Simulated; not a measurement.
# Co3Sn2: energy and stress against strain

Aim: for Co3Sn2, strain the cell along the Voigt pattern (1, 1, 0, 0, 0, 0).

Program: an electronic-structure code. Level of theory: DFT PBEsol, scalar-relativistic, plane waves, PAW. These are calculated values, not measurements.

1 further run of the same task is left out (set aside as unsound or not needed).

## (1) The system as given

Symmetry: P-6m2, No. 187, hexagonal system. The conventional cell has a = 4.163 Å, b = 4.163 Å, c = 4.993 Å, α = 90.00°, β = 90.00°, γ = 120.00°. Co (site symmetry 3m) has 5 Co at 2.46 to 2.72 Å and 6 Sn at 2.70 to 2.72 Å as nearest neighbours. Co (site symmetry -6m2) is surrounded by 5 Sn at 2.40 to 2.50 Å and 6 Co at 2.72 Å. Around Sn (site symmetry -6m2) lie 8 Co at 2.50 to 2.70 Å. Sn (site symmetry -6m2) has 9 Co at 2.40 to 2.72 Å as nearest neighbours.

Structure file:

```xyz
5
Lattice="4.1631 0.0000 0.0000 -2.0816 3.6054 0.0000 0.0000 0.0000 4.9931" Properties=species:S:1:pos:R:3 pbc="T T T"
Co    0.0000    0.0000    3.7254
Co    0.0000    0.0000    1.2677
Co    2.0816    1.2018    0.0000
Sn    2.0816    1.2018    2.4966
Sn    0.0000    2.4036    0.0000
```

It goes back to an entry of the Materials Project, which need not be the stable form.

It is the result of an earlier relaxation at this level (volume 14.99 Å³/atom; gap on the mesh: none (metal), site moments up to 1.0 μB).

## (2) The reference: the undisturbed cell on the scan's mesh

Contents of input.yaml:

```yaml
crystal:
  lattice:
    - [4.1631419987, 0.0, 0.0]
    - [-2.0815709994, 3.6053867305, 0.0]
    - [0.0, 0.0, 4.993127339]
  atoms:
    - { symbol: Co, position: [0.0, 0.0, 0.7461013601], spin: 1.13 }
    - { symbol: Co, position: [0.0, 0.0, 0.2538986399], spin: 1.13 }
    - { symbol: Co, position: [0.6666666667, 0.3333333333, 0.0], spin: 0.49 }
    - { symbol: Sn, position: [0.6666666667, 0.3333333333, 0.5] }
    - { symbol: Sn, position: [0.3333333333, 0.6666666667, 0.0] }
basis:
  ecutwfc: 420
kpoints:
  mp_grid: { grid: [12, 12, 10] }
hamiltonian:
  xc: pbesol
scf:
  occupations: { method: gaussian, width: 0.15 }
output:
  forces: true
  stress: true
  eigenvalues: true
  populations: true
  write_density: true
  write_potential: true
  elf: true
  volumetric_format: npy
magnetization:
  spin_polarized: true
```

Command:

```
> dft run input.yaml --threads 1 --pin off --max-ram 2560MiB --backend cpu --events-out ev --progress --plain --runs-dir out
```

Standard output, shortened:

```text
Warning: RAYON_NUM_THREADS=1 ignored (pool sized by the plan → 1); use --threads N
[...]
Pseudopotentials: kind: paw
Pseudopotential: Co, paw, valence charge 17, recommended cutoff 420 eV (normal), Co.paw
Pseudopotential: Sn, paw, valence charge 14, recommended cutoff 420 eV (normal), Sn.paw
Functional definition: PBEsol
[...]
Crystal: 5 atoms, lattice volume = 74.946 Å³
Basis set: ecut = 420 eV, 1427 PW (Γ), exchange–correlation on 60×60×72 points (8 copies of the dense FFT grid, shifted against one another)
Bands: 50, of which v1, the nominal top of the filled ones, is band 40 counted from 1 (39 counted from 0)
Symmetry: 12 space group operations
Space group: P-6m2 (ITA 187), of the structure as read, at distance tolerance 4.2e-5 Å
Magnetic group: BNS 187.209 (UNI 1439), of the structure as read, at distance tolerance 4.2e-5 Å
k-points: 114 of 1440 (time reversal used)
[...]
Starting moments: Σ|m| = 2.75 μB on 3 of 5 sites
[...]
SCF iter   1: F=—  HF=-27174.767552 eV  |F-HF|=—  |Δ(HF+E_count)|=         —  Δρ=5.74e-2 (↑2.68e-2 ↓5.74e-2)  dr2=2.10e0  dr2_m=9.08e-1  M=3.366 μB ∫|m|=3.676 μB  β_m=0.30  ethr=2.64e-3  ⟨swp⟩=1.3  Hψ=55849  notcnv=0
[...]
spin=Collinear: Kerker preconditioning applied to the charge; magnetization (m = ρ↑ − ρ↓) channel mixes plain (no charge-response kernel on spin).
[...]
SCF iter  16: F=-27178.437106 eV  HF=-27178.437106 eV  |F-HF|=9.20e-9  |Δ(HF+E_count)|=  1.89e-10  Δρ=2.73e-6 (↑1.52e-6 ↓2.73e-6)  dr2=1.12e-8  dr2_m=2.69e-10  M=2.388 μB ∫|m|=2.788 μB  ethr=7.90e-11  ⟨swp⟩=12.9  Hψ=78685  notcnv=0
[...]
SCF converged after 16 iterations
Magnetization: 2.3879 μB (40.6940 up, 38.3060 down)
Absolute magnetization: 2.7886 μB (∫|ρ↑−ρ↓|, with the PAW one-centre terms)
Spin contamination: 0.0672 ħ² per cell (⟨S²⟩ above its minimum at these occupations)
Per-site moments (μB) at R_I (Å): [(1.0484416791192455, 1.013772729156325), (1.0484416791192448, 1.013772729156325), (0.46011127548964353, 0.9914813508787165), (-0.02329034601298956, 1.02983251366875), (-0.01858826946503989, 0.9914813508787165)]
Free energy (F): -27178.437106 eV
[...]
E sigma→0 (E₀):  -27178.406184 eV
Entropy (-TS):   -0.061844 eV (-12.369 meV/atom)
Fermi energy:    15.934150 eV
[...]
--- Forces (eV/Å), atoms counted from 1 ---
  atom   1  Co    -0.00000000     0.00000000    -0.00312976
  atom   2  Co    -0.00000000     0.00000000     0.00312976
  atom   3  Co    -0.00000000    -0.00000000     0.00000000
  atom   4  Sn     0.00000000     0.00000000     0.00000000
  atom   5  Sn    -0.00000000    -0.00000000     0.00000000
[...]
--- Stress (GPa, compression-positive) ---
        0.153701       0.000000       0.000000
        0.000000       0.153701       0.000000
        0.000000       0.000000       0.049768
  P = ⅓ Tr σ = 0.1191 GPa (1.191 kbar)
--- Band table (eV; the first three rows and the last of 228) ---
[...]
--- Löwdin populations: 5 sites ---
  site symbol       q [e]    m [muB]
     0     Co     16.5907     1.0531
     1     Co     16.5907     1.0531
     2     Co     16.7045     0.4605
     3     Sn     14.2869    -0.0632
     4     Sn     14.2418    -0.0613
  spilling = 0.007411 (of n_electrons = 79.000000)
```

Wall time 99 s (1 thread of Intel Xeon 6975P-C (Granite Rapids), shared host); peak memory 0.87 GiB.

Site by site:

```
atom  moment in the atom's sphere (μB)  Löwdin electrons
 Co1                              1.05             16.59
 Co2                              1.05             16.59
 Co3                              0.46             16.70
 Sn4                             -0.02             14.29
 Sn5                             -0.02             14.24
```

The Löwdin counts miss 0.59 of the 79 electrons, which the atomic orbitals do not span, so they are no charges.

Density in a lattice plane of the grid's cell (edges 4.16 and 4.99 Å, at 0.333 of the third edge), which holds Co and Sn.

Ten even steps from '0' (0.13 e/Å³) to '9' (50.60 e/Å³):
```
00000000000135520000
00000000000011100000
00000000000000000000
00000000000000000000
00000000000000000000
00000000000000000000
00000000000000000000
00000000000000000000
00000000000012210000
00000000000122210000
00000000000012210000
00000000000000000000
00000000000000000000
00000000000000000000
00000000000000000000
00000000000000000000
00000000000000000000
00000000000011100000
00000000000135520000
00000000000159831000
```
Columns run along the first of these edges and rows up along the second, over one cell in 20 and 20 even steps from the bottom left corner. Atoms in the plane (fractional): Co at (0.67, 0.00), Sn at (0.67, 0.50).

ELF in the same plane.

Ten even steps from ' ' (0.00) to '@' (0.98):
```
----------------::..::++%%@@@@##==::..::
----------------::....--==++++==::..::--
------------------::....::::::::....::--
--::::::::::--------::::::::::::::::----
::::::::::::::--------------------------
::::::....::::--------------------------
--::::..::::::--------::::::::::::------
----::::::::------::::::..    ..::::::--
------------------::::..        ..::::--
------------------::::          ..::::--
------------------::::..        ..::::--
----::::::::------::::::..    ..::::::--
--::::..::::::--------::::::::::::------
::::::....::::--------------------------
::::::::::::::--------------------------
--::::::::::--------::::::::::::::::----
------------------::....::::::::....::--
----------------::....--==++++==::..::--
----------------::..::++%%@@@@##==::..::
----------------::..--**@@@@@@%%++::..::
```
Columns run along the first of these edges and rows up along the second, over one cell in 20 and 20 even steps from the bottom left corner. Atoms in the plane (fractional): Co at (0.67, 0.00), Sn at (0.67, 0.50).

Both are smooth fields of the valence electrons: close to the nuclei they are not physical.

Spin density (up less down) in a lattice plane of the grid's cell (edges 4.16 and 4.99 Å, at 0.333 of the third edge), which holds Co and Sn.

Values in e/Å³, 12 rows by 10 columns:
```
-0.01 -0.01 -0.01 -0.01  0.00  0.05  0.21  0.25  0.09  0.00
-0.01  0.00  0.00  0.00  0.00  0.00  0.01  0.00  0.01  0.00
 0.00  0.00  0.01  0.00  0.00  0.00  0.00  0.00  0.00  0.00
 0.00  0.01  0.01  0.00  0.00  0.00  0.00  0.00  0.00  0.00
 0.00  0.00  0.00  0.00 -0.01  0.00  0.00  0.00  0.00 -0.01
-0.01 -0.01 -0.01 -0.01 -0.01  0.00  0.00 -0.01  0.00 -0.01
 0.00  0.00  0.00  0.00 -0.01  0.00  0.00  0.00  0.00 -0.01
 0.00  0.01  0.01  0.00  0.00  0.00  0.00  0.00  0.00  0.00
 0.00  0.00  0.01  0.00  0.00  0.00  0.00  0.00  0.00  0.00
-0.01  0.00  0.00  0.00  0.00  0.00  0.01  0.00  0.01  0.00
-0.01 -0.01 -0.01 -0.01  0.00  0.05  0.21  0.25  0.09  0.00
-0.01 -0.01 -0.01 -0.01  0.00  0.06  0.94  1.52  0.15  0.01
```
Columns run along the first of these edges and rows up along the second, over one cell in 10 and 12 even steps from the bottom left corner. Atoms in the plane (fractional): Co at (0.67, 0.00), Sn at (0.67, 0.50).

Maxima of ELF outside the ion cores: 0.47 between the atoms, 1.4 Å from Sn.

Reference values: F = -27178.4371 eV; pressure 0.12 GPa; largest force 0.003 eV/Å; gap on the mesh none (metal).

## (3) Next: energy and stress against strain

The cell is strained by ε times the Voigt pattern (1, 1, 0, 0, 0, 0) (xx, yy, zz, yz, xz, xy; engineering shear), with fractional coordinates fixed (clamped ions). The stress on the pattern is the sum of the stress components weighted by it, tension positive.

## (4) At ε = -0.1500

Edit input.yaml of step 2 so:

```diff
@@ -2,4 +2,4 @@
   lattice:
-    - [4.1631419987, 0.0, 0.0]
-    - [-2.0815709994, 3.6053867305, 0.0]
+    - [3.5386706989, 0.0, 0.0]
+    - [-1.7693353495, 3.0645787209, 0.0]
     - [0.0, 0.0, 4.993127339]
@@ -24,6 +24,2 @@
   populations: true
-  write_density: true
-  write_potential: true
-  elf: true
-  volumetric_format: npy
 magnetization:
```

Command:

```
> dft run input.yaml --threads 1 --pin off --max-ram 2560MiB --backend cpu --events-out ev --progress --plain --runs-dir out
```

Standard output, shortened:

```text
Warning: RAYON_NUM_THREADS=1 ignored (pool sized by the plan → 1); use --threads N
[...]
[... 4 set-up lines as earlier in the session ...]
[...]
Crystal: 5 atoms, lattice volume = 54.148 Å³
Basis set: ecut = 420 eV, 1043 PW (Γ), exchange–correlation on 48×48×72 points (8 copies of the dense FFT grid, shifted against one another)
Bands: 50, of which v1, the nominal top of the filled ones, is band 40 counted from 1 (39 counted from 0)
[... 1 set-up line as earlier in the session ...]
Space group: P-6m2 (ITA 187), of the structure as read, at distance tolerance 3.8e-5 Å
Magnetic group: BNS 187.209 (UNI 1439), of the structure as read, at distance tolerance 3.8e-5 Å
k-points: 114 of 1440 (time reversal used)
[...]
Starting moments: Σ|m| = 2.75 μB on 3 of 5 sites
[...]
WARN: the starting moments were not kept: the SCF closed with an absolute magnetisation of 1.2e-5 μB, where they sum to 2.75 μB in size (3 sites). That is at most 0.1 of that sum. Measured as dr2_m measures the in/out step, that magnetisation stands 1.1e-10 eV from none, at or under the [...]
Free energy (F): -27171.794187 eV
[...]
E sigma→0 (E₀):  -27171.769134 eV
Entropy (-TS):   -0.050107 eV (-10.021 meV/atom)
Fermi energy:    23.296784 eV
[...]
--- Forces (eV/Å), atoms counted from 1 ---
  atom   1  Co     0.00000000     0.00000000    -0.06583822
  atom   2  Co     0.00000000     0.00000000     0.06583822
  atom   3  Co     0.00000000     0.00000000     0.00000000
  atom   4  Sn    -0.00000000    -0.00000000     0.00000000
  atom   5  Sn     0.00000000     0.00000000     0.00000000
[...]
--- Stress (GPa, compression-positive) ---
      143.375512       0.000000       0.000000
        0.000000     143.375512       0.000000
        0.000000       0.000000      62.425749
  P = ⅓ Tr σ = 116.3923 GPa (1163.923 kbar)
--- Band table (eV; the first three rows and the last of 228) ---
[...]
--- Löwdin populations: 5 sites ---
  site symbol       q [e]    m [muB]
     0     Co     16.7419    -0.0000
     1     Co     16.7419    -0.0000
     2     Co     16.8533    -0.0000
     3     Sn     14.0911     0.0000
     4     Sn     14.0176     0.0000
  spilling = 0.007015 (of n_electrons = 79.000000)
```

It took 2.2 min on 1 thread of Intel Xeon 6975P-C (Granite Rapids), shared host; peak memory 0.79 GiB.

By site:

```
atom  Löwdin electrons
 Co1             16.74
 Co2             16.74
 Co3             16.85
 Sn4             14.09
 Sn5             14.02
```

The Löwdin counts miss 0.55 of the 79 electrons, which the atomic orbitals do not span, so they are no charges.

## (5) Point ε = 0.1125

Edit input.yaml of step 4 so:

```diff
@@ -2,4 +2,4 @@
   lattice:
-    - [3.5386706989, 0.0, 0.0]
-    - [-1.7693353495, 3.0645787209, 0.0]
+    - [4.6314954736, 0.0, 0.0]
+    - [-2.3157477368, 4.0109927376, 0.0]
     - [0.0, 0.0, 4.993127339]
```

Command:

```
> dft run input.yaml --threads 1 --pin off --max-ram 2560MiB --backend cpu --events-out ev --progress --plain --runs-dir out
```

Standard output, shortened:

```text
Warning: RAYON_NUM_THREADS=1 ignored (pool sized by the plan → 1); use --threads N
[...]
[... 4 set-up lines as earlier in the session ...]
[...]
Crystal: 5 atoms, lattice volume = 92.757 Å³
Basis set: ecut = 420 eV, 1859 PW (Γ), exchange–correlation on 64×64×72 points (8 copies of the dense FFT grid, shifted against one another)
Bands: 50, of which v1, the nominal top of the filled ones, is band 40 counted from 1 (39 counted from 0)
[... 1 set-up line as earlier in the session ...]
Space group: P-6m2 (ITA 187), of the structure as read, at distance tolerance 4.5e-5 Å
Magnetic group: BNS 187.209 (UNI 1439), of the structure as read, at distance tolerance 4.5e-5 Å
k-points: 114 of 1440 (time reversal used)
[...]
Free energy (F): -27176.923583 eV
[...]
E sigma→0 (E₀):  -27176.870392 eV
Entropy (-TS):   -0.106381 eV (-21.276 meV/atom)
Fermi energy:    12.285596 eV
[...]
--- Forces (eV/Å), atoms counted from 1 ---
  atom   1  Co     0.00000000     0.00000000     0.07585369
  atom   2  Co    -0.00000000     0.00000000    -0.07585369
  atom   3  Co    -0.00000000     0.00000000    -0.00000000
  atom   4  Sn    -0.00000000     0.00000000    -0.00000000
  atom   5  Sn    -0.00000000     0.00000000    -0.00000000
[...]
--- Stress (GPa, compression-positive) ---
      -21.251481      -0.000000       0.000000
       -0.000000     -21.251481       0.000000
        0.000000       0.000000      -8.593664
  P = ⅓ Tr σ = -17.0322 GPa (-170.322 kbar)
--- Band table (eV; the first three rows and the last of 228) ---
[...]
--- Löwdin populations: 5 sites ---
  site symbol       q [e]    m [muB]
     0     Co     16.5361     1.6276
     1     Co     16.5361     1.6276
     2     Co     16.6385     0.7589
     3     Sn     14.3703    -0.0789
     4     Sn     14.3199    -0.0907
  spilling = 0.007583 (of n_electrons = 79.000000)
```

Run time: 1.9 min. Hardware: 1 thread of Intel Xeon 6975P-C (Granite Rapids), shared host; peak memory 0.96 GiB.

## (6) At ε = -0.0750

Edit input.yaml of step 5 so:

```diff
@@ -2,4 +2,4 @@
   lattice:
-    - [4.6314954736, 0.0, 0.0]
-    - [-2.3157477368, 4.0109927376, 0.0]
+    - [3.8509063488, 0.0, 0.0]
+    - [-1.9254531744, 3.3349827257, 0.0]
     - [0.0, 0.0, 4.993127339]
```

Command:

```
> dft run input.yaml --threads 1 --pin off --max-ram 2560MiB --backend cpu --events-out ev --progress --plain --runs-dir out
```

Standard output, shortened:

```text
Warning: RAYON_NUM_THREADS=1 ignored (pool sized by the plan → 1); use --threads N
[...]
[... 4 set-up lines as earlier in the session ...]
[...]
Crystal: 5 atoms, lattice volume = 64.125 Å³
Basis set: ecut = 420 eV, 1265 PW (Γ), exchange–correlation on 54×54×72 points (8 copies of the dense FFT grid, shifted against one another)
Bands: 50, of which v1, the nominal top of the filled ones, is band 40 counted from 1 (39 counted from 0)
[... 1 set-up line as earlier in the session ...]
Space group: P-6m2 (ITA 187), of the structure as read, at distance tolerance 4.0e-5 Å
Magnetic group: BNS 187.209 (UNI 1439), of the structure as read, at distance tolerance 4.0e-5 Å
k-points: 114 of 1440 (time reversal used)
[...]
Free energy (F): -27177.175908 eV
[...]
E sigma→0 (E₀):  -27177.148905 eV
Entropy (-TS):   -0.054006 eV (-10.801 meV/atom)
Fermi energy:    19.147839 eV
[...]
--- Forces (eV/Å), atoms counted from 1 ---
  atom   1  Co    -0.00000000     0.00000000     0.17368316
  atom   2  Co     0.00000000     0.00000000    -0.17368316
  atom   3  Co     0.00000000    -0.00000000     0.00000000
  atom   4  Sn     0.00000000    -0.00000000     0.00000000
  atom   5  Sn     0.00000000     0.00000000    -0.00000000
[...]
--- Stress (GPa, compression-positive) ---
       43.588109      -0.000000       0.000000
        0.000000      43.588109       0.000000
        0.000000       0.000000      19.256660
  P = ⅓ Tr σ = 35.4776 GPa (354.776 kbar)
--- Band table (eV; the first three rows and the last of 228) ---
[...]
--- Löwdin populations: 5 sites ---
  site symbol       q [e]    m [muB]
     0     Co     16.6707     0.3669
     1     Co     16.6707     0.3669
     2     Co     16.7605     0.2580
     3     Sn     14.1900    -0.0274
     4     Sn     14.1454    -0.0274
  spilling = 0.007123 (of n_electrons = 79.000000)
```

It took 77 s on 1 thread of Intel Xeon 6975P-C (Granite Rapids), shared host; peak memory 0.78 GiB.

## (7) ε = 0.0375

Edit input.yaml of step 6 so:

```diff
@@ -2,4 +2,4 @@
   lattice:
-    - [3.8509063488, 0.0, 0.0]
-    - [-1.9254531744, 3.3349827257, 0.0]
+    - [4.3192598237, 0.0, 0.0]
+    - [-2.1596299119, 3.7405887328, 0.0]
     - [0.0, 0.0, 4.993127339]
```

Command:

```
> dft run input.yaml --threads 1 --pin off --max-ram 2560MiB --backend cpu --events-out ev --progress --plain --runs-dir out
```

Standard output, shortened:

```text
Warning: RAYON_NUM_THREADS=1 ignored (pool sized by the plan → 1); use --threads N
[...]
[... 4 set-up lines as earlier in the session ...]
[...]
Crystal: 5 atoms, lattice volume = 80.672 Å³
Basis set: ecut = 420 eV, 1547 PW (Γ), exchange–correlation on 60×60×72 points (8 copies of the dense FFT grid, shifted against one another)
Bands: 50, of which v1, the nominal top of the filled ones, is band 40 counted from 1 (39 counted from 0)
[... 1 set-up line as earlier in the session ...]
Space group: P-6m2 (ITA 187), of the structure as read, at distance tolerance 4.3e-5 Å
Magnetic group: BNS 187.209 (UNI 1439), of the structure as read, at distance tolerance 4.3e-5 Å
k-points: 114 of 1440 (time reversal used)
[...]
Free energy (F): -27178.225606 eV
[...]
E sigma→0 (E₀):  -27178.185814 eV
Entropy (-TS):   -0.079584 eV (-15.917 meV/atom)
Fermi energy:    14.583941 eV
[...]
--- Forces (eV/Å), atoms counted from 1 ---
  atom   1  Co     0.00000000    -0.00000000     0.03897135
  atom   2  Co     0.00000000    -0.00000000    -0.03897135
  atom   3  Co     0.00000000    -0.00000000     0.00000000
  atom   4  Sn    -0.00000000     0.00000000     0.00000000
  atom   5  Sn     0.00000000    -0.00000000     0.00000000
[...]
--- Stress (GPa, compression-positive) ---
      -11.046556      -0.000000       0.000000
        0.000000     -11.046556       0.000000
        0.000000       0.000000      -4.302486
  P = ⅓ Tr σ = -8.7985 GPa (-87.985 kbar)
--- Band table (eV; the first three rows and the last of 228) ---
[...]
--- Löwdin populations: 5 sites ---
  site symbol       q [e]    m [muB]
     0     Co     16.5639     1.2867
     1     Co     16.5639     1.2867
     2     Co     16.6808     0.5299
     3     Sn     14.3213    -0.0739
     4     Sn     14.2755    -0.0751
  spilling = 0.007528 (of n_electrons = 79.000000)
```

Wall time 100 s (1 thread of Intel Xeon 6975P-C (Granite Rapids), shared host); peak memory 0.9 GiB.

## (8) All points together

Collected from the runs (energy zero: the undisturbed cell):

```
      ε  ΔE (meV/atom)  stress on the pattern (GPa)  pressure (GPa)  moment (μB/cell)
-0.1500         1328.6                      -286.75           116.4              0.00
-0.0750          252.2                       -87.18            35.5              0.92
 0.0000            0.0                        -0.31             0.1              2.39
 0.0375           42.3                        22.09            -8.8              2.89
 0.1125          302.7                        42.50           -17.0              3.76
```

## (9) What came out

| quantity | value |
| --- | --- |
| slope of the stress at ε = 0, from the points at -0.0750, 0 and 0.0375 | 784 GPa |

**Reading.** The slope of the stress at zero strain, 784 GPa, estimates C11 + C22 + 2 C12 with clamped ions in this Cartesian frame; letting the atoms relax could not make it stiffer. The step is wide, so higher orders mix in. The undisturbed cell stays the lowest of the sampled points.
